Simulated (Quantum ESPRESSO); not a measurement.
# MnI2 (P-3m1) in Quantum ESPRESSO: phonons with PBE

Aim: the phonons of MnI2 with PBE.

All numbers are computed with Quantum ESPRESSO 7.5; they aren't measurements. Logs are shortened: lines on timing, memory, paths and dates and some standing lists are left out, and cuts for length are marked.

### 1 Starting point

Symmetry: P-3m1, No. 164, trigonal system. Conventional cell: a = 4.160 Å, b = 4.160 Å, c = 6.820 Å, α = 90.00°, β = 90.00°, γ = 120.00°. I (site symmetry 3m) is surrounded by 3 Mn at 2.95 Å. Around Mn (site symmetry -3m) lie 6 I at 2.95 Å.

### 2 Phonons, PBE, collinear spin, ferromagnetic start

Contents of pw.in:

```
&CONTROL
  calculation = 'scf'
  prefix = 'pwscf'
  outdir = './tmp'
  pseudo_dir = './pseudo'
  tprnfor = .true.
  tstress = .true.
  disk_io = 'low'
/
&SYSTEM
  ibrav = 0
  celldm(1) = 8
  nat = 3
  ntyp = 2
  ecutwfc = 45
  ecutrho = 360
  nbnd = 25
  occupations = 'smearing'
  smearing = 'fd'
  degauss = 0.00367493
  nspin = 2
  starting_magnetization(1) = 0
  starting_magnetization(2) = 0.2667
/
&ELECTRONS
  conv_thr = 6d-10
  electron_maxstep = 120
  mixing_beta = 0.3
/
ATOMIC_SPECIES
I    126.9045 i_pbe_v1.uspp.F.UPF
Mn    54.9380 mn_pbe_v1.5.uspp.F.UPF
CELL_PARAMETERS alat
  0.9826575848054   0.0000000000000   0.0000000000000
 -0.4913287924027   0.8510064316527   0.0000000000000
  0.0000000000000   0.0000000000000   1.6109915212435
ATOMIC_POSITIONS crystal
I      0.6666666667    0.3333333333    0.7500000000
I      0.3333333333    0.6666666667    0.2500000000
Mn     0.0000000000    0.0000000000    0.0000000000
K_POINTS automatic
6 6 4 0 0 1
```

Contents of relax.in:

```
&CONTROL
  calculation = 'vc-relax'
  prefix = 'pwscf'
  outdir = './tmp'
  pseudo_dir = './pseudo'
  tprnfor = .true.
  tstress = .true.
  disk_io = 'low'
  nstep = 40
  forc_conv_thr = 0.0001
  etot_conv_thr = 1d-06
/
&SYSTEM
  ibrav = 0
  celldm(1) = 8
  nat = 3
  ntyp = 2
  ecutwfc = 45
  ecutrho = 360
  nbnd = 25
  occupations = 'smearing'
  smearing = 'fd'
  degauss = 0.00367493
  nspin = 2
  starting_magnetization(1) = 0
  starting_magnetization(2) = 0.2667
/
&ELECTRONS
  conv_thr = 6d-10
  electron_maxstep = 120
  mixing_beta = 0.3
/
&IONS
  ion_dynamics = 'bfgs'
/
&CELL
  cell_dynamics = 'bfgs'
  press = 0
  press_conv_thr = 0.2
/
ATOMIC_SPECIES
I    126.9045 i_pbe_v1.uspp.F.UPF
Mn    54.9380 mn_pbe_v1.5.uspp.F.UPF
CELL_PARAMETERS alat
  0.9826575847995   0.0000000000000   0.0000000000000
 -0.4913287923998   0.8510064316578   0.0000000000000
  0.0000000000000   0.0000000000000   1.6109915212435
ATOMIC_POSITIONS crystal
I      0.6666666667    0.3333333333    0.7500000000
I      0.3333333333    0.6666666667    0.2500000000
Mn     0.0000000000    0.0000000000    0.0000000000
K_POINTS automatic
6 6 4 0 0 1
```

Contents of gamma.in:

```
&CONTROL
  calculation = 'bands'
  prefix = 'pwscf'
  outdir = './tmp'
  pseudo_dir = './pseudo'
  disk_io = 'low'
  verbosity = 'high'
/
&SYSTEM
  ibrav = 0
  celldm(1) = 8
  nat = 3
  ntyp = 2
  ecutwfc = 45
  ecutrho = 360
  nbnd = 25
  occupations = 'smearing'
  smearing = 'fd'
  degauss = 0.00367493
  nspin = 2
  starting_magnetization(1) = 0
  starting_magnetization(2) = 0.2667
/
&ELECTRONS
  conv_thr = 1d-08
  electron_maxstep = 120
  mixing_beta = 0.3
  diago_full_acc = .true.
  startingwfc = 'random'
/
ATOMIC_SPECIES
I    126.9045 i_pbe_v1.uspp.F.UPF
Mn    54.9380 mn_pbe_v1.5.uspp.F.UPF
CELL_PARAMETERS alat
  0.9837106151061  -0.0000000000068   0.0000000000000
 -0.4918553075471   0.8519183826577   0.0000000000000
  0.0000000000000   0.0000000000000   1.8195049653253
ATOMIC_POSITIONS crystal
I      0.6666666667    0.3333333333    0.7858798846
I      0.3333333333    0.6666666667    0.2141201154
Mn     0.0000000000    0.0000000000    0.0000000000
K_POINTS crystal
1
0.0 0.0 0.0 1
```

Contents of scf2.in:

```
&CONTROL
  calculation = 'scf'
  prefix = 'pwscf'
  outdir = './tmp'
  pseudo_dir = './pseudo'
  tprnfor = .true.
  tstress = .true.
  disk_io = 'low'
/
&SYSTEM
  ibrav = 0
  celldm(1) = 8
  nat = 3
  ntyp = 2
  ecutwfc = 45
  ecutrho = 360
  nbnd = 25
  occupations = 'fixed'
  nspin = 2
  starting_magnetization(1) = 0
  starting_magnetization(2) = 0.2667
  tot_magnetization = 5
/
&ELECTRONS
  conv_thr = 1d-13
  electron_maxstep = 120
  mixing_beta = 0.3
  startingpot = 'file'
/
ATOMIC_SPECIES
I    126.9045 i_pbe_v1.uspp.F.UPF
Mn    54.9380 mn_pbe_v1.5.uspp.F.UPF
CELL_PARAMETERS alat
  0.9837106151061  -0.0000000000068   0.0000000000000
 -0.4918553075471   0.8519183826577   0.0000000000000
  0.0000000000000   0.0000000000000   1.8195049653253
ATOMIC_POSITIONS crystal
I      0.6666666667    0.3333333333    0.7858798846
I      0.3333333333    0.6666666667    0.2141201154
Mn     0.0000000000    0.0000000000    0.0000000000
K_POINTS automatic
6 6 4 0 0 1
```

Contents of ph.in:

```
phonons of MnI2
&INPUTPH
  prefix = 'pwscf'
  outdir = './tmp'
  tr2_ph = 1d-18
  fildyn = 'dyn'
  niter_ph = 90
  alpha_mix(1) = 0.7
  epsil = .true.
/
0.0000000000 0.0000000000 0.0000000000
```

Contents of dynmat.in:

```
&INPUT
  fildyn = 'dyn'
  asr = 'crystal'
  lperm = .true.
  filout = 'dynmat.disp'
  fileig = 'dynmat.eig'
/
```

Contents of dynmat_lo.in:

```
&INPUT
  fildyn = 'dyn'
  asr = 'crystal'
  filout = 'dynmat_lo.disp'
  fileig = 'dynmat_lo.eig'
  q(1) = 0
  q(2) = 0
  q(3) = 1
/
```

Potentials or basis: GBRV 1.5 PBE.

On the command line:

```
$ OMP_NUM_THREADS=1 mpirun -n 4 pw.x -nk 2 -in pw.in > pw.out
$ OMP_NUM_THREADS=1 mpirun -n 4 pw.x -nk 2 -in relax.in > relax.out
$ OMP_NUM_THREADS=1 mpirun -n 4 pw.x -in gamma.in > gamma.out
$ OMP_NUM_THREADS=1 mpirun -n 4 pw.x -nk 2 -in scf2.in > scf2.out
$ OMP_NUM_THREADS=1 mpirun -n 4 ph.x -nk 2 -in ph.in > ph.out
$ OMP_NUM_THREADS=1 mpirun -n 1 dynmat.x -in dynmat.in > dynmat.out
$ OMP_NUM_THREADS=1 mpirun -n 1 dynmat.x -in dynmat_lo.in > dynmat_lo.out
```

pw.out:

```text
This program is part of the open-source Quantum ESPRESSO suite
     for quantum simulation of materials; please cite
[... 6 lines left out ...]
     using ibrav=0 with symmetry is DISCOURAGED, use correct ibrav instead

     K-points division:     npool     =       2
     Subspace diagonalization in iterative solution of the eigenvalue problem:
     a serial algorithm will be used

     --------------------
     sticks:   dense  smooth     PW     G-vecs:    dense   smooth      PW
     Min         765     384    111                39821    14096    2249
     Max         766     385    112                39822    14099    2250
     Sum        1531     769    223                79643    28195    4499

     Using Slab Decomposition

     bravais-lattice index     =            0
     lattice parameter (alat)  =       8.0000  a.u.
     unit-cell volume          =     689.7604 (a.u.)^3
     number of atoms/cell      =            3
     number of atomic types    =            2
     number of electrons       =        29.00
     number of Kohn-Sham states=           25
     kinetic-energy cutoff     =      45.0000  Ry
     charge density cutoff     =     360.0000  Ry
     scf convergence threshold =      6.0E-10
     mixing beta               =       0.3000
     number of iterations used =            8  plain     mixing
     Exchange-correlation=  SLA  PW   PBX  PBC
                           (   1   4   3   4   0   0   0)

     celldm(1)=   8.000000  celldm(2)=   0.000000  celldm(3)=   0.000000
     celldm(4)=   0.000000  celldm(5)=   0.000000  celldm(6)=   0.000000

     crystal axes: (cart. coord. in units of alat)
               a(1) = (   0.982658   0.000000   0.000000 )
               a(2) = (  -0.491329   0.851006   0.000000 )
               a(3) = (   0.000000   0.000000   1.610992 )

     reciprocal axes: (cart. coord. in units 2 pi/alat)
               b(1) = (  1.017648  0.587540 -0.000000 )
               b(2) = (  0.000000  1.175079  0.000000 )
               b(3) = (  0.000000 -0.000000  0.620736 )

     PseudoPot. # 1 for I  read from file:
     i_pbe_v1.uspp.F.UPF
     Pseudo is Ultrasoft + core correction, Zval =  7.0
     Generated by new atomic code, or converted to UPF format
     Using radial grid of  893 points,  6 beta functions with:
                l(1) =   0
                l(2) =   0
                l(3) =   1
                l(4) =   1
                l(5) =   2
                l(6) =   2
     Q(r) pseudized with  8 coefficients,  rinner =    1.500   1.500   1.500
                                                       1.500   1.500

     PseudoPot. # 2 for Mn read from file:
     mn_pbe_v1.5.uspp.F.UPF
     Pseudo is Ultrasoft + core correction, Zval = 15.0
     Generated by new atomic code, or converted to UPF format
     Using radial grid of  859 points,  6 beta functions with:
                l(1) =   0
                l(2) =   0
                l(3) =   1
                l(4) =   1
                l(5) =   2
                l(6) =   2
     Q(r) pseudized with  8 coefficients,  rinner =    0.950   0.950   0.950
                                                       0.950   0.950

     atomic species   valence    mass     pseudopotential
     I                 7.00   126.90450     I ( 1.00)
     Mn               15.00    54.93800     Mn( 1.00)

     Starting magnetic structure
     atomic species   magnetization
     I               0.000
     Mn              0.267

     12 Sym. Ops., with inversion, found

   Cartesian axes

     site n.     atom                  positions (alat units)
         1        I      tau(   1) = (   0.4913288   0.2836688   1.2082436  )
         2        I      tau(   2) = (  -0.0000000   0.5673376   0.4027479  )
         3        Mn     tau(   3) = (   0.0000000   0.0000000   0.0000000  )

     number of k points=    20  Fermi-Dirac smearing, width (Ry)=  0.0037
                       cart. coord. in units 2pi/alat
        k(    1) = (   0.0000000   0.0000000   0.0775920), wk =   0.0138889
        k(    2) = (   0.0000000   0.0000000   0.2327759), wk =   0.0138889
        k(    3) = (   0.0000000   0.1958465   0.0775920), wk =   0.0416667
        k(    4) = (   0.0000000   0.1958465   0.2327759), wk =   0.0416667
        k(    5) = (   0.0000000   0.3916931   0.0775920), wk =   0.0416667
        k(    6) = (   0.0000000   0.3916931   0.2327759), wk =   0.0416667
[... 12 lines left out ...]
        k(   19) = (  -0.1696081   0.4896164  -0.0775920), wk =   0.0833333
        k(   20) = (  -0.1696081   0.4896164  -0.2327759), wk =   0.0833333

     Dense  grid:    79643 G-vectors     FFT dimensions: (  48,  48,  80)

     Smooth grid:    28195 G-vectors     FFT dimensions: (  36,  36,  60)

     Check: negative core charge=   -0.000004
     Generating pointlists ...
     new r_m :   0.2870 (alat units)  2.2960 (a.u.) for type    1
     new r_m :   0.2870 (alat units)  2.2960 (a.u.) for type    2

     Initial potential from superposition of free atoms

     starting charge      28.4997, renormalised to      29.0000
     Starting wfcs are   21 randomized atomic wfcs +    4 random wfcs

     Self-consistent Calculation

     iteration #  1     ecut=    45.00 Ry     beta= 0.30
     Davidson diagonalization with overlap
     ethr =  1.00E-02,  avg # of iterations =  5.6

     Threshold (ethr) on eigenvalues was too large:
     Diagonalizing with lowered threshold

     Davidson diagonalization with overlap
     ethr =  6.23E-04,  avg # of iterations =  1.6

     total energy              =    -342.55366611 Ry
     estimated scf accuracy    <       0.20051184 Ry

     total magnetization       =     5.00 Bohr mag/cell
     absolute magnetization    =     5.00 Bohr mag/cell

     iteration #  2     ecut=    45.00 Ry     beta= 0.30
     Davidson diagonalization with overlap
     ethr =  6.91E-04,  avg # of iterations =  2.2
[... 35 lines left out ...]
     total energy              =    -342.60713685 Ry
     estimated scf accuracy    <       0.00002648 Ry

     total magnetization       =     5.00 Bohr mag/cell
     absolute magnetization    =     5.00 Bohr mag/cell

     iteration #  6     ecut=    45.00 Ry     beta= 0.30
     Davidson diagonalization with overlap
     c_bands:  1 eigenvalues not converged
     c_bands:  1 eigenvalues not converged
     ethr =  9.13E-08,  avg # of iterations =  7.1

     negative rho (up, down):  0.000E+00 3.920E-04

     total energy              =    -342.60717450 Ry
     estimated scf accuracy    <       0.00002127 Ry

     total magnetization       =     5.00 Bohr mag/cell
     absolute magnetization    =     5.00 Bohr mag/cell

     iteration #  7     ecut=    45.00 Ry     beta= 0.30
     Davidson diagonalization with overlap
     ethr =  7.33E-08,  avg # of iterations =  2.2
[... 57 lines left out ...]
     iteration # 12     ecut=    45.00 Ry     beta= 0.30
     Davidson diagonalization with overlap
     ethr =  5.52E-12,  avg # of iterations =  2.0

     negative rho (up, down):  0.000E+00 3.904E-04

     Magnetic moment per site  (integrated on atomic sphere of radius R)
     atom   1 (R=0.287)  charge=  4.7187  magn=  0.0998
     atom   2 (R=0.287)  charge=  4.7187  magn=  0.0998
     atom   3 (R=0.287)  charge= 13.5860  magn=  4.4955

     End of self-consistent calculation

 ------ SPIN UP ------------

          k = 0.0000 0.0000 0.0776 (  3513 PWs)   bands (ev):

   -76.6588 -45.3977 -45.3977 -45.3885  -7.9939  -7.3247   0.3161   1.5561
     1.5561   2.2758   2.2758   2.4839   3.8772   3.9973   3.9973   4.7563
     4.7563   7.7631   8.9320  10.9432  10.9432  12.7161  13.4792  13.4792
    13.6680

          k = 0.0000 0.0000 0.2328 (  3574 PWs)   bands (ev):

   -76.6588 -45.3978 -45.3978 -45.3886  -7.8621  -7.4943   0.8276   1.5677
     1.5677   2.2750   2.2750   2.4877   2.9084   3.9014   3.9014   4.8629
     4.8629   8.6290   9.0173  10.7934  10.7934  12.3253  12.9478  13.0380
    13.0380
[... 120 lines left out ...]
          k =-0.1696 0.4896-0.2328 (  3518 PWs)   bands (ev):

   -76.6588 -45.3986 -45.3981 -45.3884  -7.2579  -7.1860   0.4987   0.9869
     1.5635   1.7639   1.8547   2.2834   2.4963   2.7671   2.8576   4.2479
     4.6041   8.2279   9.6480  10.8152  11.1136  11.4010  13.1779  13.8127
    14.3016

 ------ SPIN DOWN ----------

          k = 0.0000 0.0000 0.0776 (  3513 PWs)   bands (ev):

   -71.6810 -40.5300 -40.5300 -40.5184  -7.8645  -7.2258   0.7565   3.1892
     3.1892   3.9867   4.1234   4.1234   6.3589   6.3589   6.4381   7.2048
     7.2048   8.5383   9.3351  11.6778  11.6778  13.3054  14.0369  14.0369
    14.2798

          k = 0.0000 0.0000 0.2328 (  3574 PWs)   bands (ev):

   -71.6810 -40.5301 -40.5301 -40.5184  -7.7324  -7.3930   1.3765   2.9228
     3.2484   3.2484   4.0263   4.0263   6.3554   6.3554   6.4586   7.2865
     7.2865   9.3748   9.6274  11.5274  11.5274  12.7692  13.1860  13.5476
    13.5476
[... 120 lines left out ...]
          k =-0.1696 0.4896-0.2328 (  3518 PWs)   bands (ev):

   -71.6810 -40.5313 -40.5306 -40.5181  -7.1566  -7.0786   0.9787   1.2775
     2.3634   2.6159   3.0152   3.2179   6.3663   6.6655   6.7344   7.1029
     7.3943   9.2513  10.1084  11.4101  11.5736  11.9498  13.5061  14.2372
    14.6242

     the Fermi energy is     5.4468 ev

!    total energy              =    -342.60718444 Ry
     estimated scf accuracy    <          9.7E-11 Ry
     smearing contrib. (-TS)   =      -0.00000005 Ry
     internal energy E=F+TS    =    -342.60718439 Ry

     The total energy is F=E-TS. E is the sum of the following terms:
     one-electron contribution =    -204.93566370 Ry
     hartree contribution      =     110.68729666 Ry
     xc contribution           =    -123.52352101 Ry
     ewald contribution        =    -124.83529634 Ry

     total magnetization       =     5.00 Bohr mag/cell
     absolute magnetization    =     5.00 Bohr mag/cell

     convergence has been achieved in  12 iterations

     negative rho (up, down):  0.000E+00 3.904E-04

     Forces acting on atoms (cartesian axes, Ry/au):

     atom    1 type  1   force =    -0.00000000   -0.00000000    0.01475381
     atom    2 type  1   force =    -0.00000000   -0.00000000   -0.01475381
     atom    3 type  2   force =     0.00000000    0.00000000    0.00000000

     Total force =     0.020865     Total SCF correction =     0.000003

     Computing stress (Cartesian axis) and pressure

     negative rho (up, down):  0.000E+00 3.904E-04
          total   stress  (Ry/bohr**3)                   (kbar)     P=       -4.70
  -0.00002989   0.00000000   0.00000000           -4.40        0.00        0.00
   0.00000000  -0.00002989   0.00000000            0.00       -4.40        0.00
   0.00000000   0.00000000  -0.00003597            0.00        0.00       -5.29

=------------------------------------------------------------------------------=
   JOB DONE.
=------------------------------------------------------------------------------=
```

Wall time 14 min (4 MPI ranks of Intel Xeon 6975P-C (Granite Rapids), shared host); peak memory 0.92 GiB.

Results:

| Property | Result |
| --- | --- |
| Free energy | -4661.4650 eV |
| Relaxed volume | 38.56 Å³/atom |
| Relaxed cell | a = 4.164 Å, b = 4.164 Å, c = 7.703 Å, α = 90.00°, β = 90.00°, γ = 120.00° |
| Space group after relaxing (to 0.05 Å) | P-3m1 (No. 164) |
| Pressure after relaxing | 0.0 GPa |
| Net moment | 5.00 μB per cell |
| Absolute moment | 5.00 μB per cell |
| Site moments | I +0.10; Mn +4.47 μB |
| Valence electrons inside the program's atomic spheres | I 4.72; Mn 13.59 |
| Electronic dielectric tensor (diagonal) | 5.32, 5.32, 3.26 |
| Born charges (mean of the diagonal) | I -1.16; Mn +2.28 e |
| Highest phonon frequency at Γ, LO-TO splitting left out | 175 cm⁻¹ |
| Static dielectric tensor (diagonal) | 13.13, 13.13, 3.58 |

Forces in eV/Å, atoms in the order of the input:
```
I    0.000  0.000 -0.002
I    0.000  0.000  0.002
Mn   0.000  0.000  0.000
```

The path:
| step | energy change (eV) | largest force (eV/Å) | pressure (GPa) | volume (Å³) |
| --- | --- | --- | --- | --- |
| 1 | 0.0000 | 0.3793 | -0.47 | 102.21 |
| 2 | -0.0061 | 0.3284 | -0.30 | 101.97 |
| 3 | -0.0132 | 0.2548 | -0.05 | 101.69 |
| 4 | -0.0202 | 0.1500 | 0.29 | 101.44 |
| 5 | -0.0245 | 0.0219 | 0.66 | 101.44 |
| 6 | -0.0264 | 0.0068 | 0.69 | 101.78 |
| 7 | -0.0292 | 0.0255 | 0.66 | 102.39 |
| 8 | -0.0329 | 0.0366 | 0.57 | 103.31 |
| 9 | -0.0375 | 0.0399 | 0.41 | 104.67 |
| 10 | -0.0423 | 0.0352 | 0.19 | 106.64 |
| 11 | -0.0462 | 0.0223 | -0.09 | 109.46 |
| 12 | -0.0479 | 0.0136 | -0.21 | 111.16 |
| 13 | -0.0500 | 0.0045 | -0.31 | 113.14 |
| 14 | -0.0533 | 0.0015 | -0.36 | 115.64 |
| 15 | -0.0571 | 0.0019 | -0.31 | 118.34 |
| 16 | -0.0593 | 0.0031 | -0.19 | 117.82 |
| 17 | -0.0604 | 0.0080 | -0.03 | 115.92 |
| 18 | -0.0604 | 0.0033 | -0.01 | 115.78 |
| 19 | -0.0604 | 0.0001 | 0.00 | 115.69 |

Final structure:
```xyz
3
Lattice="4.1645 0.0000 0.0000 -2.0822 3.6065 0.0000 0.0000 0.0000 7.7027" Properties=species:S:1:pos:R:3 pbc="T T T"
I     2.0822    1.2022    6.0534
I     0.0000    2.4044    1.6493
Mn    0.0000    0.0000    0.0000
```

Phonon frequencies in cm⁻¹ (negative: imaginary):
| q point | frequencies |
| --- | --- |
| (0.000, 0.000, 0.000) | -6 5 5 56 56 102 102 103 175 |

Electronic dielectric tensor:
```
5.32 0.00 0.00
0.00 5.32 0.00
0.00 0.00 3.26
```

Born effective charge tensors (e):
atom 1, I
```
-1.49  0.00  0.00
 0.00 -1.49  0.00
 0.00  0.00 -0.51
```
atom 2, I
```
-1.49  0.00  0.00
 0.00 -1.49  0.00
 0.00  0.00 -0.51
```
atom 3, Mn
```
2.92 0.00 0.00
0.00 2.92 0.00
0.00 0.00 1.02
```

Optical modes at Γ, degenerate ones joined, polar ones without the macroscopic field:
```tsv
cm⁻¹	components	symmetry	active in	IR intensity, summed ((D/Å)²/amu)
56	2	Eg	Raman	0.00
102	2	Eu	IR	8.83
103	1	A1g	Raman	0.00
175	1	A2u	IR	0.53
```

Zone-centre frequencies without and with the macroscopic field along z (cm⁻¹):
|  | optical modes in rising order |
| --- | --- |
| without | 56 56 102 102 103 175 |
| with the field | 56 56 102 102 103 184 |

Static dielectric tensor, electrons and zone-centre modes:
```
13.13  0.00  0.00
 0.00 13.13  0.00
 0.00  0.00  3.58
```

Caveat: the mesh is thin for the dielectric tensor, Born charges and intensities, which usually come out too large; the layers were relaxed without a dispersion term, so their spacing and the soft interlayer modes are unreliable; this functional lacks dispersion, which binds the layers, so the pressure and a relaxed spacing across them are unreliable.
